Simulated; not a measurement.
# C5H4N2: single points with varied inputs

How do the results and run time of C5H4N2 respond when the settings are drawn wide?

The runs use an electronic-structure code, Gaussian basis; the settings change from run to run.

### 1 The molecule

The structure was relaxed beforehand with PBE0-D4 in a triple-zeta def2 set.

11 atoms, charge 0, spin multiplicity 1.

Atoms are counted from 1 here; the program's logs count them from 0.

Bond lengths: N1–C2 1.154 Å, C2–C3 1.408 Å, C3–C4 1.380 Å, C3–N7 1.371 Å, C4–C5 1.407 Å, C4–H8 1.078 Å, C5–C6 1.376 Å, C5–H9 1.078 Å, C6–N7 1.354 Å, C6–H10 1.078 Å, N7–H11 1.005 Å. Angles: N1–C2–C3 179.5°, C2–C3–C4 130.5°, C2–C3–N7 121.8°, C4–C3–N7 107.7°, C3–C4–C5 107.1°, C3–C4–H8 125.2°, C5–C4–H8 127.7°, C4–C5–C6 107.4°, C4–C5–H9 126.8°, C6–C5–H9 125.8°, C5–C6–N7 108.2°, C5–C6–H10 130.6°, N7–C6–H10 121.1°, C3–N7–C6 109.5°, C3–N7–H11 124.5°, C6–N7–H11 126.0°.

### 2 wB97M-V/def2-TZVP

This run has charge -1, multiplicity 2.

Input file in.yaml:

```yaml
crystal:
  periodic: [false, false, false]
  atoms:
    - {symbol: N, position_ang: [1.335108, -3.046194, 0.509580]}
    - {symbol: C, position_ang: [0.846780, -2.011566, 0.361196]}
    - {symbol: C, position_ang: [0.259977, -0.745396, 0.172262]}
    - {symbol: C, position_ang: [-0.894792, -0.204538, 0.700663]}
    - {symbol: C, position_ang: [-1.017258, 1.097249, 0.182372]}
    - {symbol: C, position_ang: [0.061172, 1.314876, -0.644386]}
    - {symbol: N, position_ang: [0.826335, 0.198256, -0.644575]}
    - {symbol: H, position_ang: [-1.560989, -0.708569, 1.382020]}
    - {symbol: H, position_ang: [-1.806054, 1.802669, 0.388177]}
    - {symbol: H, position_ang: [0.335662, 2.178783, -1.227874]}
    - {symbol: H, position_ang: [1.679359, 0.067529, -1.158834]}
basis:
  gaussian: {orbitals: def2-TZVP}
total_charge: -1
magnetization: {spin_polarized: true, initial_magnetization: 1}
hamiltonian: {xc: {name: wB97M-V}}
```

On the command line:

```sh
$ dft run in.yaml --threads 4 --pin off --events-out ev --progress --plain --max-ram 10444MiB
```

Output (excerpt; [...] marks lines left out):

```text
Functional definition: wB97M-V
  name "wB97M-V"
  cite "Mardirossian & Head-Gordon, J. Chem. Phys. 144, 214110 (2016) doi:10.1063/1.4952647"
  cite "Becke, J. Chem. Phys. 107, 8554 (1997) doi:10.1063/1.475007"
  cite "Vydrov & Van Voorhis, J. Chem. Phys. 133, 244103 (2010) doi:10.1063/1.3521275"
  # Of w^i u^j: cxij and so on, Table III.
[...]
  gx(w, u) = 1 - cx + cx01*u + cx10*w
  gss(w, u) = css00 + css04*u^4 + css10*w + css20*w^2 + css43*w^4*u^3
  gos(w, u) = cos00 + cos10*w + (cos20 + cos21*u)*w^2 + (cos60 + cos61*u)*w^6
[...]
      + integral(e_c_pw_mod_opposite_spin*gos(b97_w_opposite, b97_u_opposite)) + vv10(b, c)
1386 factors; their error is unknown
337 factors; integrals over basis functions are off by at most 9.8e-6 eV
[...]
mean field -8228.27928662 eV, -302.3836864553 hartree, gradient 4.7e-5 eV, S^2 0.766319; 2 other end points of the search recorded, 0 dependent functions left out
reference -8228.27933303 eV, -302.3836881609 hartree; 25, 24 occupied and 216, 217 virtual orbitals, 1386 factors
Total energy: -8228.27933303 eV, -302.3836881609 hartree
```

Run time: 25 s. Hardware: 4 threads of Arm Neoverse V1, shared host; peak memory 1.2 GiB.

⟨S²⟩ 0.766.

### 3 PBE0/def2-SVPD

This run has atoms shaken by 0.03 Å, D3(BJ) dispersion, the search for lower states set to off.

Input file in.yaml:

```yaml
crystal:
  periodic: [false, false, false]
  atoms:
    - {symbol: N, position_ang: [1.357335, -3.029636, 0.521940]}
    - {symbol: C, position_ang: [0.814313, -1.939079, 0.319684]}
    - {symbol: C, position_ang: [0.248857, -0.705137, 0.172386]}
    - {symbol: C, position_ang: [-0.905820, -0.184976, 0.638258]}
    - {symbol: C, position_ang: [-1.035459, 1.083720, 0.193392]}
    - {symbol: C, position_ang: [0.077046, 1.303041, -0.601313]}
    - {symbol: N, position_ang: [0.889245, 0.210535, -0.692812]}
    - {symbol: H, position_ang: [-1.569250, -0.726396, 1.403893]}
    - {symbol: H, position_ang: [-1.795870, 1.808421, 0.356096]}
    - {symbol: H, position_ang: [0.323987, 2.217753, -1.212474]}
    - {symbol: H, position_ang: [1.699801, 0.102985, -1.147332]}
basis:
  gaussian: {orbitals: def2-SVPD}
hamiltonian: {xc: {name: PBE0}, dispersion: d3bj}
scf: {lower_state_search: off}
```

The command is unchanged.

Output (excerpt; [...] marks lines left out):

```text
Functional definition: PBE0
  name "PBE0"
  cite "Adamo & Barone, J. Chem. Phys. 110, 6158 (1999) doi:10.1063/1.478522"
  cite "Perdew, Burke & Ernzerhof, Phys. Rev. Lett. 77, 3865 (1996) doi:10.1103/PhysRevLett.77.3865"
  parent pbe
[...]
1451 factors; their error is unknown
[...]
mean field -8213.11572884 eV, -301.8264359851 hartree, gradient 2.3e-6 eV, S^2 0.000000; 0 other end points of the search recorded, 0 dependent functions left out
reference -8213.11576239 eV, -301.8264372180 hartree; 24, 24 occupied and 148, 148 virtual orbitals, 1451 factors
Total energy: -8213.34714493 eV, -301.8349403695 hartree
Checks for a lower state left out: stability, starts, cluster_reference, orbital_swaps, neighbouring_geometries, increment
```

Wall time 1.4 s (4 threads of Arm Neoverse V1, shared host).

### 4 wB97M-V/def2-TZVPD

This run has atoms shaken by 0.03 Å.

Input file in.yaml:

```yaml
crystal:
  periodic: [false, false, false]
  atoms:
    - {symbol: N, position_ang: [1.291470, -3.081856, 0.507274]}
    - {symbol: C, position_ang: [0.866493, -2.020564, 0.349783]}
    - {symbol: C, position_ang: [0.262595, -0.798643, 0.174520]}
    - {symbol: C, position_ang: [-0.917508, -0.182656, 0.693906]}
    - {symbol: C, position_ang: [-1.006533, 1.094797, 0.208841]}
    - {symbol: C, position_ang: [0.042243, 1.325983, -0.637612]}
    - {symbol: N, position_ang: [0.731244, 0.210864, -0.614573]}
    - {symbol: H, position_ang: [-1.547295, -0.757880, 1.407533]}
    - {symbol: H, position_ang: [-1.794966, 1.817565, 0.377923]}
    - {symbol: H, position_ang: [0.334232, 2.207330, -1.251173]}
    - {symbol: H, position_ang: [1.703381, 0.062544, -1.144428]}
basis:
  gaussian: {orbitals: def2-TZVPD}
hamiltonian: {xc: {name: wB97M-V}}
output: {forces: true}
```

Same command.

Output (excerpt; [...] marks lines left out):

```text
Functional definition: wB97M-V
  name "wB97M-V"
  cite "Mardirossian & Head-Gordon, J. Chem. Phys. 144, 214110 (2016) doi:10.1063/1.4952647"
  cite "Becke, J. Chem. Phys. 107, 8554 (1997) doi:10.1063/1.475007"
  cite "Vydrov & Van Voorhis, J. Chem. Phys. 133, 244103 (2010) doi:10.1063/1.3521275"
  # Of w^i u^j: cxij and so on, Table III.
[...]
  gx(w, u) = 1 - cx + cx01*u + cx10*w
  gss(w, u) = css00 + css04*u^4 + css10*w + css20*w^2 + css43*w^4*u^3
  gos(w, u) = cos00 + cos10*w + (cos20 + cos21*u)*w^2 + (cos60 + cos61*u)*w^6
[...]
      + integral(e_c_pw_mod_opposite_spin*gos(b97_w_opposite, b97_u_opposite)) + vv10(b, c)
1432 factors; their error is unknown
448 factors; integrals over basis functions are off by at most 1.2e-5 eV
[...]
Atom 1 at     0.866493    -2.020564     0.349783 Å, force     0.464807    -1.737538     0.209433 eV/Å
Atom 2 at     0.262595    -0.798643     0.174520 Å, force    -2.838492     3.852656     0.174735 eV/Å
Atom 3 at    -0.917508    -0.182656     0.693906 Å, force     0.430468    -3.363429     1.553737 eV/Å
Atom 4 at    -1.006533     1.094797     0.208841 Å, force    -1.700101     1.636360     0.040222 eV/Å
Atom 5 at     0.042243     1.325983    -0.637612 Å, force    -0.217163     1.429845    -0.423974 eV/Å
Atom 6 at     0.731244     0.210864    -0.614573 Å, force     6.851094    -2.459275    -3.223015 eV/Å
Atom 7 at    -1.547295    -0.757880     1.407533 Å, force     0.286154     0.947234    -0.704294 eV/Å
Atom 8 at    -1.794966     1.817565     0.377923 Å, force     0.054097    -0.242268     0.182992 eV/Å
Atom 9 at     0.334232     2.207330    -1.251173 Å, force    -0.308838    -1.019379     0.710470 eV/Å
Atom 10 at     1.703381     0.062544    -1.144428 Å, force    -3.091729     0.646092     1.519164 eV/Å
Dipole moment:    -0.040427     0.884789    -0.357666 e Å
```

Wall time 18 s (4 threads of Arm Neoverse V1, shared host); peak memory 1.3 GiB.

Largest force 7.961 eV/Å, dipole 4.59 D.

### 5 RPBE/cc-pVTZ

Set apart from the defaults: multiplicity 3, atoms shaken by 0.03 Å, D4 dispersion.

Input file in.yaml:

```yaml
crystal:
  periodic: [false, false, false]
  atoms:
    - {symbol: N, position_ang: [1.293712, -3.074429, 0.463377]}
    - {symbol: C, position_ang: [0.785465, -1.995198, 0.358999]}
    - {symbol: C, position_ang: [0.260306, -0.721251, 0.177981]}
    - {symbol: C, position_ang: [-0.943672, -0.168048, 0.661543]}
    - {symbol: C, position_ang: [-1.025430, 1.100176, 0.208630]}
    - {symbol: C, position_ang: [0.052064, 1.367323, -0.646273]}
    - {symbol: N, position_ang: [0.852814, 0.226850, -0.650604]}
    - {symbol: H, position_ang: [-1.564212, -0.772119, 1.373193]}
    - {symbol: H, position_ang: [-1.807202, 1.791203, 0.379995]}
    - {symbol: H, position_ang: [0.321727, 2.151225, -1.250969]}
    - {symbol: H, position_ang: [1.657992, 0.016466, -1.156913]}
basis:
  gaussian: {orbitals: cc-pVTZ}
magnetization: {spin_polarized: true, initial_magnetization: 2}
hamiltonian: {xc: {name: RPBE}, dispersion: d4}
output: {forces: true}
```

The command is unchanged.

Output (excerpt; [...] marks lines left out):

```text
Functional definition: RPBE
  name "RPBE"
  cite "Hammer, Hansen & Nørskov, Phys. Rev. B 59, 7413 (1999) doi:10.1103/PhysRevB.59.7413"
  cite "Perdew, Burke & Ernzerhof, Phys. Rev. Lett. 77, 3865 (1996) doi:10.1103/PhysRevLett.77.3865"
[...]
1410 factors; their error is unknown
[...]
mean field -8229.07850427 eV, -302.4130571620 hartree, gradient 5.9e-5 eV, S^2 2.010835; 2 other end points of the search recorded, 0 dependent functions left out
[...]
reference -8229.07854008 eV, -302.4130584782 hartree; 25, 23 occupied and 241, 243 virtual orbitals, 1410 factors
Total energy: -8230.15344389 eV, -302.4525604646 hartree
Atom 0 at     1.293712    -3.074429     0.463377 Å, force     0.092891    -0.335490     0.122434 eV/Å
Atom 1 at     0.785465    -1.995198     0.358999 Å, force    -0.347999     1.137833    -0.247491 eV/Å
Atom 2 at     0.260306    -0.721251     0.177981 Å, force     2.208097    -2.886609    -0.446731 eV/Å
Atom 3 at    -0.943672    -0.168048     0.661543 Å, force    -2.481024    -0.812773     2.398555 eV/Å
Atom 4 at    -1.025430     1.100176     0.208630 Å, force    -1.022710     0.448419     0.098683 eV/Å
Atom 5 at     0.052064     1.367323    -0.646273 Å, force     0.578521    -1.238533     0.389345 eV/Å
Atom 6 at     0.852814     0.226850    -0.650604 Å, force    -0.207904    -0.004984     0.431124 eV/Å
Atom 7 at    -1.564212    -0.772119     1.373193 Å, force     0.279293     0.972686    -0.715367 eV/Å
Atom 8 at    -1.807202     1.791203     0.379995 Å, force    -0.815906     0.681343     0.294232 eV/Å
Atom 9 at     0.321727     2.151225    -1.250969 Å, force     0.307634     2.030599    -1.251593 eV/Å
Atom 10 at     1.657992     0.016466    -1.156913 Å, force     1.409108     0.007511    -1.073190 eV/Å
Dipole moment:    -0.191125     0.930545    -0.304580 e Å
```

Wall time 6.5 s (4 threads of Arm Neoverse V1, shared host).

Largest force 3.662 eV/Å, dipole 4.79 D, ⟨S²⟩ 2.011.

(Part 1 of 2 ends here.)
